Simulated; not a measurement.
**C₆H₃FSi: Born-Oppenheimer dynamics**

What does C₆H₃FSi do in its first 60 fs with a Nosé-Hoover thermostat, with the temperature set to 300 K?

Computed with an electronic-structure code, Gaussian basis. Level: revPBE/6-31G* with D4 dispersion.

## Step 1: The relaxed structure

The geometry comes from an earlier relaxation with PBE0-D4 in a triple-zeta def2 set; it is a stationary point, not always the lowest conformer.

11 atoms, charge 0, spin multiplicity 1.

Atoms are counted from 1 here; the program's logs count them from 0.

Bond lengths: C1–C2 1.205 Å, C1–H9 1.066 Å, C2–Si3 1.810 Å, Si3–F4 1.587 Å, Si3–C5 1.810 Å, Si3–C7 1.810 Å, C5–C6 1.205 Å, C6–H10 1.066 Å, C7–C8 1.205 Å, C8–H11 1.066 Å. Angles: C2–C1–H9 179.9°, C1–C2–Si3 179.2°, C2–Si3–F4 108.7°, C2–Si3–C5 110.3°, C2–Si3–C7 110.3°, F4–Si3–C5 108.6°, F4–Si3–C7 108.6°, C5–Si3–C7 110.3°, Si3–C5–C6 179.2°, C5–C6–H10 179.9°, Si3–C7–C8 179.2°, C7–C8–H11 179.9°.

## Step 2: Dynamics

The input, in.yaml:

```yaml
crystal:
  periodic: [false, false, false]
  atoms:
    - {symbol: C, position_ang: [-0.712254, -0.012278, 2.781165]}
    - {symbol: C, position_ang: [-0.670389, 0.038655, 1.577898]}
    - {symbol: Si, position_ang: [-0.583785, 0.110683, -0.228270]}
    - {symbol: F, position_ang: [-2.038247, 0.396273, -0.795155]}
    - {symbol: C, position_ang: [0.514273, 1.450987, -0.750575]}
    - {symbol: C, position_ang: [1.257390, 2.336629, -1.090598]}
    - {symbol: C, position_ang: [-0.004212, -1.470073, -0.891782]}
    - {symbol: C, position_ang: [0.395161, -2.521145, -1.325312]}
    - {symbol: H, position_ang: [-0.751845, -0.056900, 3.845792]}
    - {symbol: H, position_ang: [1.912977, 3.121454, -1.392668]}
    - {symbol: H, position_ang: [0.746329, -3.451487, -1.710197]}
basis:
  gaussian: {orbitals: "6-31G*"}
hamiltonian: {xc: {name: revPBE}, dispersion: d4}
md: {timestep: 2 fs, n_steps: 30, ensemble: nvt_nose_hoover, temperature: 300, initial_velocities: maxwell_boltzmann, seed: 283}
```

Command:

```
$ dft run in.yaml --threads 4 --pin off --events-out ev --progress --plain --max-ram 11315MiB
```

Standard output:

```text
Functional definition: revPBE
  name "revPBE"
  cite "Zhang & Yang, Phys. Rev. Lett. 80, 890 (1998) doi:10.1103/PhysRevLett.80.890"
  cite "Perdew, Burke & Ernzerhof, Phys. Rev. Lett. 77, 3865 (1996) doi:10.1103/PhysRevLett.77.3865"
  parameter kappa = 1.245
  parameter beta = 0.06672455060314922
  exchange = pbe_x(kappa = kappa, mu = beta*pi^2/3)
  correlation = pbe_c(beta = beta)
1424 factors; their error is unknown
mean field evaluation 1: about -16844.6103 eV, gradient 7.1e1 eV
mean field evaluation 2: about -16837.6367 eV, gradient 8.9e1 eV
mean field evaluation 4: about -16856.7613 eV, gradient 9.1e0 eV
mean field evaluation 8: about -16856.9545 eV, gradient 1.5e-1 eV
mean field evaluation 16: about -16856.8664 eV, gradient 4.3e-4 eV
mean field -16856.86637021 eV, -619.4784131109 hartree, gradient 6.5e-6 eV, S^2 0.000000; 0 other end points of the search recorded, 0 dependent functions left out
the calculation of the forces begins
reference -16856.86641693 eV, -619.4784148276 hartree; 31, 31 occupied and 99, 99 virtual orbitals, 1424 factors
md step     0: t =     0.00 fs  T =   300.0 K  F+E_penalty+E_count = -16857.70702496 eV  E_kin = 0.349002 eV  conserved = -16857.35802296 eV  (30 SCF iters)
these checks for a lower state are left out or cut short: starts, cluster_reference, orbital_swaps, neighbouring_geometries, increment
1424 factors; their error is unknown
mean field -16856.81196208 eV, -619.4764136487 hartree, gradient 1.4e-5 eV, S^2 0.000000; 0 other end points of the search recorded, 0 dependent functions left out
the calculation of the forces begins
reference -16856.81200878 eV, -619.4764153652 hartree; 31, 31 occupied and 99, 99 virtual orbitals, 1424 factors
md step     1: t =     2.00 fs  T =   262.2 K  F+E_penalty+E_count = -16857.65602997 eV  E_kin = 0.305044 eV  conserved = -16857.35098993 eV  (32 SCF iters, 5 dispersion substeps)
these checks for a lower state are left out or cut short: starts, cluster_reference, orbital_swaps, neighbouring_geometries, increment
1424 factors; their error is unknown
mean field evaluation 32: about -16856.8090 eV, gradient 2.5e-4 eV
mean field -16856.80901387 eV, -619.4763053041 hartree, gradient 2.7e-5 eV, S^2 0.000000; 0 other end points of the search recorded, 0 dependent functions left out
the calculation of the forces begins
reference -16856.80906072 eV, -619.4763070260 hartree; 31, 31 occupied and 99, 99 virtual orbitals, 1424 factors
md step     2: t =     4.00 fs  T =   253.0 K  F+E_penalty+E_count = -16857.65595630 eV  E_kin = 0.294376 eV  conserved = -16857.36161549 eV  (32 SCF iters, 5 dispersion substeps)
[... from here on, the SCF cycles and remarks between the steps are left out ...]
md step     3: t =     6.00 fs  T =   199.3 K  F+E_penalty+E_count = -16857.58828549 eV  E_kin = 0.231852 eV  conserved = -16857.35653070 eV  (33 SCF iters, 5 dispersion substeps)
md step     4: t =     8.00 fs  T =   136.3 K  F+E_penalty+E_count = -16857.50919535 eV  E_kin = 0.158602 eV  conserved = -16857.35078799 eV  (33 SCF iters, 5 dispersion substeps)
md step     5: t =    10.00 fs  T =   128.1 K  F+E_penalty+E_count = -16857.50190108 eV  E_kin = 0.149064 eV  conserved = -16857.35317527 eV  (33 SCF iters, 5 dispersion substeps)
md step     6: t =    12.00 fs  T =   155.1 K  F+E_penalty+E_count = -16857.53785012 eV  E_kin = 0.180487 eV  conserved = -16857.35793110 eV  (32 SCF iters, 5 dispersion substeps)
md step     7: t =    14.00 fs  T =   162.9 K  F+E_penalty+E_count = -16857.54638919 eV  E_kin = 0.189505 eV  conserved = -16857.35778199 eV  (33 SCF iters, 5 dispersion substeps)
md step     8: t =    16.00 fs  T =   167.2 K  F+E_penalty+E_count = -16857.54146783 eV  E_kin = 0.194455 eV  conserved = -16857.34832475 eV  (33 SCF iters, 5 dispersion substeps)
md step     9: t =    18.00 fs  T =   232.6 K  F+E_penalty+E_count = -16857.62848225 eV  E_kin = 0.270588 eV  conserved = -16857.35978879 eV  (33 SCF iters, 5 dispersion substeps)
md step    10: t =    20.00 fs  T =   271.4 K  F+E_penalty+E_count = -16857.67279525 eV  E_kin = 0.315713 eV  conserved = -16857.35976648 eV  (33 SCF iters, 5 dispersion substeps)
md step    11: t =    22.00 fs  T =   256.5 K  F+E_penalty+E_count = -16857.65120487 eV  E_kin = 0.298429 eV  conserved = -16857.35631919 eV  (33 SCF iters, 5 dispersion substeps)
md step    12: t =    24.00 fs  T =   234.0 K  F+E_penalty+E_count = -16857.61935562 eV  E_kin = 0.272237 eV  conserved = -16857.35149617 eV  (33 SCF iters, 5 dispersion substeps)
md step    13: t =    26.00 fs  T =   246.2 K  F+E_penalty+E_count = -16857.63831131 eV  E_kin = 0.286361 eV  conserved = -16857.35719607 eV  (33 SCF iters, 5 dispersion substeps)
md step    14: t =    28.00 fs  T =   236.3 K  F+E_penalty+E_count = -16857.62923836 eV  E_kin = 0.274877 eV  conserved = -16857.36052547 eV  (34 SCF iters, 5 dispersion substeps)
md step    15: t =    30.00 fs  T =   176.4 K  F+E_penalty+E_count = -16857.55163226 eV  E_kin = 0.205248 eV  conserved = -16857.35338061 eV  (34 SCF iters, 5 dispersion substeps)
md step    16: t =    32.00 fs  T =   132.2 K  F+E_penalty+E_count = -16857.49840828 eV  E_kin = 0.153766 eV  conserved = -16857.35232222 eV  (34 SCF iters, 5 dispersion substeps)
md step    17: t =    34.00 fs  T =   126.3 K  F+E_penalty+E_count = -16857.49246432 eV  E_kin = 0.146972 eV  conserved = -16857.35381543 eV  (34 SCF iters, 5 dispersion substeps)
md step    18: t =    36.00 fs  T =   127.5 K  F+E_penalty+E_count = -16857.49933371 eV  E_kin = 0.148297 eV  conserved = -16857.36006427 eV  (32 SCF iters, 5 dispersion substeps)
md step    19: t =    38.00 fs  T =    93.1 K  F+E_penalty+E_count = -16857.44915640 eV  E_kin = 0.108304 eV  conserved = -16857.35055439 eV  (34 SCF iters, 5 dispersion substeps)
md step    20: t =    40.00 fs  T =    95.7 K  F+E_penalty+E_count = -16857.45263562 eV  E_kin = 0.111305 eV  conserved = -16857.35167560 eV  (34 SCF iters, 5 dispersion substeps)
md step    21: t =    42.00 fs  T =   140.3 K  F+E_penalty+E_count = -16857.50713132 eV  E_kin = 0.163211 eV  conserved = -16857.35515030 eV  (34 SCF iters, 5 dispersion substeps)
md step    22: t =    44.00 fs  T =   186.3 K  F+E_penalty+E_count = -16857.56162873 eV  E_kin = 0.216761 eV  conserved = -16857.35741187 eV  (34 SCF iters, 5 dispersion substeps)
md step    23: t =    46.00 fs  T =   201.8 K  F+E_penalty+E_count = -16857.57710056 eV  E_kin = 0.234721 eV  conserved = -16857.35656532 eV  (34 SCF iters, 5 dispersion substeps)
md step    24: t =    48.00 fs  T =   211.2 K  F+E_penalty+E_count = -16857.57986960 eV  E_kin = 0.245720 eV  conserved = -16857.35015791 eV  (32 SCF iters, 5 dispersion substeps)
md step    25: t =    50.00 fs  T =   257.7 K  F+E_penalty+E_count = -16857.64077227 eV  E_kin = 0.299777 eV  conserved = -16857.35915218 eV  (33 SCF iters, 5 dispersion substeps)
md step    26: t =    52.00 fs  T =   271.2 K  F+E_penalty+E_count = -16857.65231652 eV  E_kin = 0.315471 eV  conserved = -16857.35748028 eV  (33 SCF iters, 5 dispersion substeps)
md step    27: t =    54.00 fs  T =   245.2 K  F+E_penalty+E_count = -16857.61849116 eV  E_kin = 0.285233 eV  conserved = -16857.35635826 eV  (34 SCF iters, 5 dispersion substeps)
md step    28: t =    56.00 fs  T =   214.8 K  F+E_penalty+E_count = -16857.57363325 eV  E_kin = 0.249832 eV  conserved = -16857.34915294 eV  (33 SCF iters, 5 dispersion substeps)
md step    29: t =    58.00 fs  T =   233.5 K  F+E_penalty+E_count = -16857.60118007 eV  E_kin = 0.271652 eV  conserved = -16857.35714743 eV  (33 SCF iters, 5 dispersion substeps)
these checks for a lower state are left out or cut short: starts, cluster_reference, orbital_swaps, neighbouring_geometries, increment
1424 factors; their error is unknown
mean field -16856.76709069 eV, -619.4747646557 hartree, gradient 2.3e-5 eV, S^2 0.000000; 0 other end points of the search recorded, 0 dependent functions left out
the calculation of the forces begins
reference -16856.76713693 eV, -619.4747663551 hartree; 31, 31 occupied and 99, 99 virtual orbitals, 1424 factors
1424 factors; their error is unknown
mean field evaluation 256: about -16853.1777 eV, gradient 3.8e1 eV
mean field -16856.76709069 eV, -619.4747646557 hartree, gradient 2.3e-5 eV, S^2 0.000000; 1 other end points of the search recorded, 0 dependent functions left out
the calculation of the forces begins
reference -16856.76713693 eV, -619.4747663551 hartree; 31, 31 occupied and 99, 99 virtual orbitals, 1424 factors
md step    30: t =    60.00 fs  T =   235.7 K  F+E_penalty+E_count = -16857.60353108 eV  E_kin = 0.274255 eV  conserved = -16857.35933866 eV  (32 SCF iters, 5 dispersion substeps)
Total energy: -16857.60357732 eV, -619.5055049724 hartree
Atom 0 at    -0.868406    -0.073396     2.750681 Å, force    -0.304761    -0.232072     2.968463 eV/Å
Atom 1 at    -0.582463     0.037009     1.587487 Å, force     0.345243    -0.042020    -2.601816 eV/Å
Atom 2 at    -0.509289     0.079810    -0.235857 Å, force    -0.813508     2.561870     0.662327 eV/Å
Atom 3 at    -2.046854     0.390505    -0.739089 Å, force     0.602202    -0.165452     0.040559 eV/Å
Atom 4 at     0.570496     1.502731    -0.717320 Å, force    -0.351422    -0.307915    -0.263510 eV/Å
Atom 5 at     1.213865     2.435874    -1.193777 Å, force    -0.064088    -0.464784     0.397156 eV/Å
Atom 6 at     0.056428    -1.420175    -0.924872 Å, force     0.172381    -0.892665    -0.358429 eV/Å
Atom 7 at     0.266252    -2.568004    -1.276033 Å, force     0.455596    -0.860220    -0.224374 eV/Å
Atom 8 at    -0.983064    -0.152740     3.826463 Å, force    -0.081708     0.043277    -0.336147 eV/Å
Atom 9 at     1.886980     3.211140    -1.483412 Å, force     0.130856     0.348807    -0.196714 eV/Å
Atom 10 at     0.565271    -3.563912    -1.556169 Å, force    -0.090791     0.011174    -0.087515 eV/Å
Dipole moment:     0.371963    -0.250109     0.117287 e Å
```

Run time: 20 s. Hardware: 4 threads of AMD EPYC 9R45, shared host.

## Step 3: Frames and traces

Every 2 steps, with energies from the start:

| time (fs) | T (K) | potential (meV) | conserved (meV) | Si3–C7 (Å) |
| --- | --- | --- | --- | --- |
| 0.0 | 300 | 0.0 | 0.00 | 1.810 |
| 4.0 | 253 | 51.1 | -3.59 | 1.763 |
| 8.0 | 136 | 197.8 | 7.24 | 1.708 |
| 12.0 | 155 | 169.2 | 0.09 | 1.714 |
| 16.0 | 167 | 165.6 | 9.70 | 1.765 |
| 20.0 | 271 | 34.2 | -1.74 | 1.797 |
| 24.0 | 234 | 87.7 | 6.53 | 1.833 |
| 28.0 | 236 | 77.8 | -2.50 | 1.899 |
| 32.0 | 132 | 208.6 | 5.70 | 1.955 |
| 36.0 | 127 | 207.7 | -2.04 | 1.955 |
| 40.0 | 96 | 254.4 | 6.35 | 1.928 |
| 44.0 | 186 | 145.4 | 0.61 | 1.912 |
| 48.0 | 211 | 127.2 | 7.86 | 1.888 |
| 52.0 | 271 | 54.7 | 0.54 | 1.822 |
| 56.0 | 215 | 133.4 | 8.87 | 1.756 |
| 60.0 | 236 | 103.5 | -1.32 | 1.745 |

Positions (Å) and forces (eV/Å) at 60.0 fs:

```xyz
11

C    -0.868   -0.073    2.751   -0.305   -0.232    2.968
C    -0.582    0.037    1.587    0.345   -0.042   -2.602
Si   -0.509    0.080   -0.236   -0.814    2.562    0.662
F    -2.047    0.391   -0.739    0.602   -0.165    0.041
C     0.570    1.503   -0.717   -0.351   -0.308   -0.264
C     1.214    2.436   -1.194   -0.064   -0.465    0.397
C     0.056   -1.420   -0.925    0.172   -0.893   -0.358
C     0.266   -2.568   -1.276    0.456   -0.860   -0.224
H    -0.983   -0.153    3.826   -0.082    0.043   -0.336
H     1.887    3.211   -1.483    0.131    0.349   -0.197
H     0.565   -3.564   -1.556   -0.091    0.011   -0.088
```

## Step 4: Results

| quantity | value |
| --- | --- |
| length | 30 steps of 2.0 fs |
| temperature, first and last frame | 300, 236 K |
| temperature, second half | mean 184 K, from 93 to 271 K |
| swing of the potential | 258 meV |
| largest change of the conserved energy | 9.70 meV |
| range of Si3–C7 | 1.702 to 1.961 Å |

**Reading.** From 300 K at the start the temperature swings between 93 and 300 K: with 11 atoms it has no steady value yet; energy flows between kinetic and potential parts, and any thermostat adds or takes heat. The conserved energy moves by 9.70 meV, 3.8 % of the potential's swing. Si3–C7 swings most, by 0.26 Å; no bond breaks. A run of 60 fs gives no averages.
